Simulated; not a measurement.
# BaCoO3: one candidate structure, part 2 of 2

Aim: relax BaCoO3 from this start, structure reported for this formula (P-6m2, No. 187), and see where it ends.

DFT PBE, scalar-relativistic, plane waves, PAW. The steps go on from the part before.

## (4) Full relaxation

The input, input.yaml:

```yaml
crystal:
  lattice:
    - [5.6907908252, 0.0, 0.0]
    - [-2.8453954126, 4.9283694222, 0.0]
    - [0.0, 0.0, 4.77634085]
  atoms:
    - { symbol: Ba, position: [0.3333333333, 0.6666666667, 0.25] }
    - { symbol: Ba, position: [0.6666666667, 0.3333333333, 0.75] }
    - { symbol: Co, position: [0.0, 0.0, 0.0], spin: 0.84 }
    - { symbol: Co, position: [0.0, 0.0, 0.5], spin: 0.84 }
    - { symbol: O, position: [0.2963268227, 0.1481634113, 0.25] }
    - { symbol: O, position: [0.8518365887, 0.7036731773, 0.25] }
    - { symbol: O, position: [0.8518365887, 0.1481634113, 0.25] }
    - { symbol: O, position: [0.7036731773, 0.8518365887, 0.75] }
    - { symbol: O, position: [0.1481634113, 0.2963268227, 0.75] }
    - { symbol: O, position: [0.1481634113, 0.8518365887, 0.75] }
basis:
  ecutwfc: 420
kpoints:
  mp_grid: { grid: [12, 12, 8] }
hamiltonian:
  xc: pbe
scf:
  occupations: { method: gaussian, width: 0.1 }
output:
  forces: true
  stress: true
  eigenvalues: true
  populations: true
magnetization:
  spin_polarized: true
relax:
  adjacent_minimum: "off"
  f_tol: 0.01
  max_steps: 80
  cell: { stress_tol: 0.05 }
```

The run is started by

```console
$ dft run input.yaml --threads 1 --pin off --max-ram 2560MiB --backend cpu --events-out ev --progress --plain --runs-dir out
```

Log:

```text
Warning: RAYON_NUM_THREADS=1 ignored (pool sized by the plan → 1); use --threads N
Engine: dft, aarch64-unknown-linux-gnu
Pseudopotentials: kind: paw
Pseudopotential: Ba, paw, valence charge 10, recommended cutoff 420 eV (normal), Ba.paw
Pseudopotential: Co, paw, valence charge 17, recommended cutoff 420 eV (normal), Co.paw
Pseudopotential: O, paw, valence charge 6, recommended cutoff 420 eV (normal), O.paw
Functional definition: PBE
  parameter kappa = 0.804
  parameter beta = 0.06672455060314922
  exchange = pbe_x(kappa = kappa, mu = beta*pi^2/3)
  correlation = pbe_c(beta = beta)
Crystal: 10 atoms, lattice volume = 133.959 Å³
Basis set: ecut = 420 eV, 2631 PW (Γ), exchange–correlation on 80×80×64 points (8 copies of the dense FFT grid, shifted against one another)
Bands: 56, of which v1, the nominal top of the filled ones, is band 45 counted from 1 (44 counted from 0)
Symmetry: 24 space group operations
Space group: P63/mmc (ITA 194), of the structure as read, at distance tolerance 5.1e-5 Å
Magnetic group: BNS 194.263 (UNI 1493), of the structure as read, at distance tolerance 5.1e-5 Å
k-points: 95 of 1152
Non-local potential: Ba, projectors of the file, l = 0: 3, l = 1: 2, l = 2: 2, l = 3: 2
Non-local potential: Co, projectors of the file, l = 0: 3, l = 1: 2, l = 2: 3, l = 3: 1
Non-local potential: O, projectors of the file, l = 0: 2, l = 1: 2, l = 2: 1
PAW form: soft (Blöchl's): semilocal exchange-correlation on the pseudo side does not see the compensation charge
PAW one-centre angular grid: Ba, 194 points (default); XC on 64 Gauss nodes
PAW one-centre angular grid: Co, 590 points (default); XC on 64 Gauss nodes
PAW one-centre angular grid: O, 110 points (default); XC on 64 Gauss nodes
Initial density: superposition of atomic densities (chi_scale 0.1, normalization cell, long waves kept (reshape's long-wave potential 0.01 eV rms))
Starting moments: Σ|m| = 1.68 μB on 2 of 10 sites
Initial wavefunctions: pseudopotential atomic-orbital guess
Functional: x = pbe(κ = 0.804, μ = 0.2195149727645171), c = pbe(β = 0.06672455060314922)
SCF iter   1: F=—  HF=-25559.177866 eV  |F-HF|=—  |Δ(HF+E_count)|=         —  Δρ=3.88e-2 (↑3.88e-2 ↓3.84e-2)  dr2=4.98e0  dr2_m=2.14e-1  M=2.000 μB ∫|m|=2.068 μB  β_m=0.30  ethr=3.10e-3  ⟨swp⟩=7.7  Hψ=48296  notcnv=0  defer=162
Mixer restart at iter 1: flushing history
preconditioner: auto → Kerker (q_TF=auto, 2.553 Å⁻¹)  [metal: Δε(μ)=0.004 eV  Ē_g=10.688 eV  σ=0.100 eV  W_gap=0.02  n_scr=32 (ndim 8)  ℏωp=26.8 eV  f_vac=0.000  D(μ)=5.61/eV (n_scr^D=46)]
spin=Collinear: Kerker preconditioning applied to the charge; magnetization (m = ρ↑ − ρ↓) channel mixes plain (no charge-response kernel on spin).
SCF iter   2: F=—  HF=-25558.863922 eV  |F-HF|=—  |Δ(HF+E_count)|=   3.14e-1  Δρ=2.69e-2 (↑2.69e-2 ↓2.45e-2)  dr2=2.39e0  dr2_m=1.05e-1  M=2.000 μB ∫|m|=2.082 μB  β_m=0.60  ethr=3.10e-3  ⟨swp⟩=2.0  Hψ=13181  notcnv=0  defer=1146
SCF iter   3: F=—  HF=-25559.484381 eV  |F-HF|=—  |Δ(HF+E_count)|=   6.20e-1  Δρ=6.22e-3 (↑6.22e-3 ↓5.65e-3)  dr2=2.72e-1  dr2_m=4.28e-3  M=2.000 μB ∫|m|=2.113 μB  β_m=0.70  ethr=2.66e-3  ⟨swp⟩=2.3  Hψ=17107  notcnv=0  defer=1140
SCF iter   4: F=—  HF=-25559.510785 eV  |F-HF|=—  |Δ(HF+E_count)|=         —  Δρ=8.15e-3 (↑3.71e-3 ↓8.15e-3)  dr2=1.82e-1  dr2_m=8.83e-3  M=2.000 μB ∫|m|=2.101 μB  β_m=0.70  ethr=3.03e-4  ⟨swp⟩=2.0  Hψ=20993  notcnv=0  defer=1140
Mixer restart at iter 4: flushing history
SCF iter   5: F=—  HF=-25559.511963 eV  |F-HF|=—  |Δ(HF+E_count)|=   1.18e-3  Δρ=7.25e-3 (↑7.25e-3 ↓5.75e-3)  dr2=1.21e-1  dr2_m=7.84e-4  M=2.000 μB ∫|m|=2.098 μB  β_m=0.57  ethr=2.02e-4  ⟨swp⟩=2.0  Hψ=20140  notcnv=0  defer=1140
SCF iter   6: F=—  HF=-25559.496413 eV  |F-HF|=—  |Δ(HF+E_count)|=   1.55e-2  Δρ=2.37e-3 (↑1.38e-3 ↓2.37e-3)  dr2=2.39e-2  dr2_m=1.10e-3  M=2.000 μB ∫|m|=2.099 μB  β_m=0.71  ethr=1.34e-4  ⟨swp⟩=2.0  Hψ=21700  notcnv=0  defer=1140
SCF iter   7: F=—  HF=-25559.495805 eV  |F-HF|=—  |Δ(HF+E_count)|=   6.08e-4  Δρ=9.19e-4 (↑9.18e-4 ↓9.19e-4)  dr2=3.91e-3  dr2_m=6.19e-6  M=2.000 μB ∫|m|=2.097 μB  β_m=0.86  ethr=2.66e-5  ⟨swp⟩=2.0  Hψ=18374  notcnv=0  defer=1140
SCF iter   8: F=—  HF=-25559.495994 eV  |F-HF|=—  |Δ(HF+E_count)|=   1.89e-4  Δρ=3.76e-4 (↑2.46e-4 ↓3.76e-4)  dr2=5.14e-4  dr2_m=8.26e-6  M=2.000 μB ∫|m|=2.096 μB  β_m=0.93  ethr=4.34e-6  ⟨swp⟩=2.0  Hψ=17772  notcnv=0  defer=1140
SCF iter   9: F=—  HF=-25559.496059 eV  |F-HF|=—  |Δ(HF+E_count)|=   6.54e-5  Δρ=2.46e-4 (↑1.96e-4 ↓2.46e-4)  dr2=2.11e-4  dr2_m=1.30e-6  M=2.000 μB ∫|m|=2.096 μB  β_m=0.93  ethr=5.71e-7  ⟨swp⟩=2.4  Hψ=18627  notcnv=0  defer=1140
SCF iter  10: F=—  HF=-25559.496042 eV  |F-HF|=—  |Δ(HF+E_count)|=   1.75e-5  Δρ=4.15e-5 (↑4.09e-5 ↓4.15e-5)  dr2=1.01e-5  dr2_m=1.61e-7  M=2.000 μB ∫|m|=2.096 μB  β_m=0.94  ethr=2.35e-7  ⟨swp⟩=2.5  Hψ=18528  notcnv=0  defer=1140
SCF iter  11: F=—  HF=-25559.496080 eV  |F-HF|=—  |Δ(HF+E_count)|=   3.86e-5  Δρ=1.62e-5 (↑1.19e-5 ↓1.62e-5)  dr2=1.60e-6  dr2_m=3.17e-8  M=2.000 μB ∫|m|=2.096 μB  β_m=0.97  ethr=1.13e-8  ⟨swp⟩=2.0  Hψ=18791  notcnv=0  defer=1140
SCF iter  12: F=—  HF=-25559.496081 eV  |F-HF|=—  |Δ(HF+E_count)|=   2.10e-7  Δρ=6.91e-6 (↑4.10e-6 ↓6.91e-6)  dr2=1.75e-7  dr2_m=4.13e-9  M=2.000 μB ∫|m|=2.096 μB  β_m=0.99  ethr=1.77e-9  ⟨swp⟩=2.0  Hψ=16373  notcnv=0  defer=1140
SCF iter  13: F=—  HF=-25559.496081 eV  |F-HF|=—  |Δ(HF+E_count)|=   2.71e-8  Δρ=3.30e-6 (↑1.91e-6 ↓3.30e-6)  dr2=2.96e-8  dr2_m=7.64e-10  M=2.000 μB ∫|m|=2.096 μB  β_m=0.99  ethr=1.95e-10  ⟨swp⟩=2.3  Hψ=17584  notcnv=0  defer=1140
SCF iter  14: F=-25559.496081 eV  HF=-25559.496081 eV  |F-HF|=6.55e-11  |Δ(HF+E_count)|=  3.71e-10  Δρ=6.56e-7 (↑2.37e-7 ↓6.56e-7)  dr2=3.24e-10  dr2_m=8.96e-11  M=2.000 μB ∫|m|=2.096 μB  ethr=3.29e-11  ⟨swp⟩=12.5  Hψ=49871  notcnv=0
SCF 1 converged in 14 iterations: F = -25559.496081 eV  dr2 = 3.24e-10
relax step   1: F+E_penalty+E_count = -25559.49608061 eV  Δ(F+E_penalty+E_count) = +0.000e0 eV  max|allowed force component| = 9.703e-3 eV/Å  Δτ_max = 0.0000 Å  P = +0.168 GPa  Ω = 133.959 Å³  (14 SCF iters, dr2 threshold 1.00e-7 eV, accepted)
[... 16 lines left out ...]
relax step   2: F+E_penalty+E_count = -25559.49237827 eV  Δ(F+E_penalty+E_count) = +3.702e-3 eV  max|allowed force component| = 2.625e-2 eV/Å  Δτ_max = 0.0039 Å  P = -0.269 GPa  Ω = 134.720 Å³  energy of the carried Pulay correction = -2.926e-3 eV  (7 SCF iters, dr2 threshold 1.15e-7 eV, rejected (line search))
[... 15 lines left out ...]
relax step   3: F+E_penalty+E_count = -25559.49543557 eV  Δ(F+E_penalty+E_count) = +6.450e-4 eV  max|allowed force component| = 5.412e-3 eV/Å  Δτ_max = 0.0006 Å  P = +0.021 GPa  Ω = 134.157 Å³  energy of the carried Pulay correction = -7.671e-4 eV  (10 SCF iters, accepted)
[... 13 lines left out ...]
relax step   4: F+E_penalty+E_count = -25559.49624224 eV  Δ(F+E_penalty+E_count) = -8.067e-4 eV  max|allowed force component| = 5.376e-3 eV/Å  Δτ_max = 0.0000 Å  P = +0.031 GPa  Ω = 134.157 Å³  stress off target by 3.78e-2 GPa  SCF on the basis re-selected at this cell (its energy is not comparable with the rows above)  (8 SCF iters)
basis re-selected at this cell: Δ(F+E_penalty+E_count) = -8.067e-4 eV, ΔP = +0.010 GPa vs the last step (what re-selecting the basis moved, of the pressure what is left beyond the Pulay correction that the steps carried, after the strain that the cell walked since its last selection, with what the two solves' SCF thresholds leave and, on support functions, any second-order correction that the steps lacked; it is no measure of the basis error at this ecutwfc). This SCF's stress stands 3.78e-2 GPa from its target on what of the cell is left free (relax.cell.stress_tol is 5.00e-2 GPa) and its largest allowed force component is 5.38e-3 eV/Å (relax.f_tol is 1.00e-2 eV/Å): within both
SCF converged after 8 iterations
Magnetization: 2.0000 μB (46.0000 up, 44.0000 down)
Absolute magnetization: 2.1018 μB (∫|ρ↑−ρ↓|, with the PAW one-centre terms)
Spin contamination: 0.0139 ħ² per cell (⟨S²⟩ above its minimum at these occupations)
Per-site moments (μB) at R_I (Å): [(0.005995416236223948, 1.17704728158412), (0.0059954162362239535, 1.1770472815841202), (0.7607440949728448, 0.7782898532709459), (0.7607440949728441, 0.7782898532709457), (0.05502382425611543, 0.7782898532709462), (0.05502382425611548, 0.778289853270946), (0.05502382425611551, 0.7782898532709462), (0.05502382425611544, 0.7782898532709459), (0.05502382425611544, 0.778289853270946), (0.05502382425611553, 0.7782898532709457)]
Free energy (F): -25559.496242 eV
Harris-Foulkes:  -25559.496242 eV  (|F-HF|=6.55e-11)
Internal energy: -25559.469529 eV  (E = F + TS)
E sigma→0 (E₀):  -25559.482885 eV
Entropy (-TS):   -0.026714 eV (-2.671 meV/atom)
Fermi energy:    10.089613 eV
--- Per-component energies (eV) ---
  E_band       = -780.154120
  E_kinetic    = 2286.896674
  E_local      = -13009.014930  (includes V_loc(G=0)·N_el)
  E_nonlocal   = 1296.042160
  E_hartree    = 5563.221684
  E_xc         = -1099.328150
  E_vxc        = -1249.795051  (∫ρ·V_xc dr)
  E_paw        = -14412.183080  (= ΣΔE_a)
  E_vpaw       = -1230.739336  (= ΣTr[D̂ρ^β])
  E_aug_tail   = 0.013995  (compensation charges beyond the density's cutoff)
  E_ewald      = -6185.117883
  E_smearing   = -0.026714  (= −TS)
  E_closure    = -0.000000  (closes the sum)
  Σ components = -25559.496242   (vs F -25559.496242, Δ=0.00e0)
--- Forces (eV/Å), atoms counted from 1 ---
  atom   1  Ba    -0.00000000    -0.00000000     0.00000000
  atom   2  Ba     0.00000000     0.00000000     0.00000000
  atom   3  Co     0.00000000     0.00000000     0.00000000
  atom   4  Co     0.00000000     0.00000000     0.00000000
  atom   5  O      0.00465533     0.00268776     0.00000000
  atom   6  O      0.00000000    -0.00537551     0.00000000
  atom   7  O     -0.00465533     0.00268776     0.00000000
  atom   8  O     -0.00465533    -0.00268776     0.00000000
  atom   9  O      0.00000000     0.00537551     0.00000000
  atom  10  O      0.00465533    -0.00268776     0.00000000
  max |Σ_I F_I| component: 1.30e-18 eV/Å
--- Stress (GPa, compression-positive) ---
        0.037755      -0.000000       0.000000
        0.000000       0.037755       0.000000
        0.000000       0.000000       0.017768
  P = ⅓ Tr σ = 0.0311 GPa (0.311 kbar)
--- Band table (eV; the first three rows and the last of 190) ---
  k-point 0 ↑: bands = ["-86.4612", "-86.4298", "-50.0362", "-49.7642", "-49.5845", "-49.5845", "-49.5522", "-49.5522", "-16.0306", "-15.8495", "-8.7401", "-7.5429", "-7.3632", "-7.3632", "-7.2833", "-7.2833", "-1.6190", "-1.6190", "-1.5321", "-1.0060", "-1.0060", "-0.9317", "3.3799", "4.6245", "4.9651", "4.9651", "5.2720", "5.2720", "5.3597", "6.3083", "6.3083", "6.4354", "6.4354", "7.0477", "7.0477", "7.5226", "8.0850", "8.0850", "8.1559", "8.6579", "8.7561", "8.7561", "9.0575", "9.2808", "9.7939", "9.7939", "11.2831", "11.2831", "12.1784", "12.1784", "15.4865", "15.4865", "15.6456", "15.7055", "15.8969", "15.8969"]
[... 3 lines left out ...]
--- Relaxed structure (3 steps of the walk, 2 accepted, 1 SCFs on fresh bases) ---
  F+E_penalty+E_count = -25559.49624224 eV   max|allowed force component| = 5.376e-3 eV/Å   (the final SCF, on the basis selected at the relaxed cell)
  cell:  # Å, volume = 134.1575 Å³
    - [5.69512595123047, 0.0, 0.0]
    - [-2.847562975615235, 4.9321237515176035, 0.0]
    - [0.0, 0.0, 4.776146678599929]
  atoms:
    - { symbol: Ba, position: [0.3333333333333333, 0.6666666666666667, 0.25] }
    - { symbol: Ba, position: [0.6666666666666667, 0.33333333333333337, 0.7499999999999999] }
    - { symbol: Co, position: [-5.088338691588832e-38, -1.0176677383177664e-37, 0.0] }
    - { symbol: Co, position: [-2.544169345794416e-38, -5.088338691588832e-38, 0.5] }
    - { symbol: O, position: [0.2961956799950798, 0.1480978399975399, 0.25] }
    - { symbol: O, position: [0.8519021600024603, 0.7038043200049203, 0.25] }
    - { symbol: O, position: [0.8519021600024601, 0.1480978399975399, 0.25] }
    - { symbol: O, position: [0.7038043200049202, 0.8519021600024602, 0.7499999999999999] }
    - { symbol: O, position: [0.14809783999753992, 0.2961956799950798, 0.7499999999999999] }
    - { symbol: O, position: [0.1480978399975399, 0.8519021600024602, 0.7499999999999999] }
--- Löwdin populations: 10 sites ---
  site symbol       q [e]    m [muB]
     0     Ba      8.2496     0.0032
     1     Ba      8.2496     0.0032
     2     Co     15.8297     0.7625
     3     Co     15.8297     0.7625
     4      O      6.8523     0.0777
     5      O      6.8523     0.0777
     6      O      6.8523     0.0777
     7      O      6.8523     0.0777
     8      O      6.8523     0.0777
     9      O      6.8523     0.0777
  spilling = 0.008083 (of n_electrons = 90.000000)
```

Wall time 9.4 min (1 thread of Arm Neoverse V1, shared host); peak memory 1.1 GiB.

Step by step:

| step | energy from step 1 (eV/cell) | largest force component (eV/Å) | pressure (GPa) | volume (Å³) |
| --- | --- | --- | --- | --- |
| 1 | 0.0000 | 0.0097 | 0.17 | 133.96 |
| 2 | 0.0037 | 0.0263 | -0.27 | 134.72 |
| 3 | 0.0006 | 0.0054 | 0.02 | 134.16 |
| 4 | -0.0002 | 0.0054 | 0.03 | 134.16 |

Step 1 is the start. Step 4 repeats the geometry before it on a plane-wave basis chosen anew for that cell, so its energy need not be comparable with the rows above. Step 2 was tried and not accepted.

|  | before | after | change |
| --- | --- | --- | --- |
| a (Å) | 5.691 | 5.695 | +0.1 % |
| b (Å) | 5.691 | 5.695 | +0.1 % |
| c (Å) | 4.776 | 4.776 | 0.0 % |
| volume (Å³/atom) | 13.40 | 13.42 | +0.1 % |
| shortest distance (Å) | 1.886 | 1.887 | 0.0 % |
| space group (0.01 Å) | P6_3/mmc | P6_3/mmc | same |

Forces and stress were held to the start's 24 operations: a distortion of lower symmetry was not tested.

By site:

| atom | moment in the atom's sphere (μB) | Löwdin electrons |
| --- | --- | --- |
| Ba1 | 0.01 | 8.25 |
| Ba2 | 0.01 | 8.25 |
| Co3 | 0.76 | 15.83 |
| Co4 | 0.76 | 15.83 |
| O5 | 0.06 | 6.85 |
| O6 | 0.06 | 6.85 |
| O7 | 0.06 | 6.85 |
| O8 | 0.06 | 6.85 |
| O9 | 0.06 | 6.85 |
| O10 | 0.06 | 6.85 |

The Löwdin counts miss 0.73 of the 90 electrons, which the atomic orbitals do not span, so they are no charges.

## (5) Results

The summary covers parts 1 to 2. Changes of volume or cell count from the first structure of part 1.

Formation energies count from the elements, computed with the same settings in runs not shown here.

```
                          quantity                                                                       value
                              cell  a = 5.695 Å, b = 5.695 Å, c = 4.776 Å, α = 90.00°, β = 90.00°, γ = 120.00°
                       space group                                                          P6_3/mmc (No. 194)
                            volume                                                               13.42 Å³/atom
                   gap on the mesh                                                                none (metal)
formation energy from the elements                                                              -1.829 eV/atom
                    largest moment                                                                     0.76 μB
```

In words: The structure ended in another space group than at the start: P-6m2 to P6_3/mmc. With -1.83 eV/atom it lies under the elements, which doesn't yet make it stable against other compounds of them.

No U or exact exchange acts on the open 3d shell; in such an oxide or halide a metallic result can be the functional's failure.
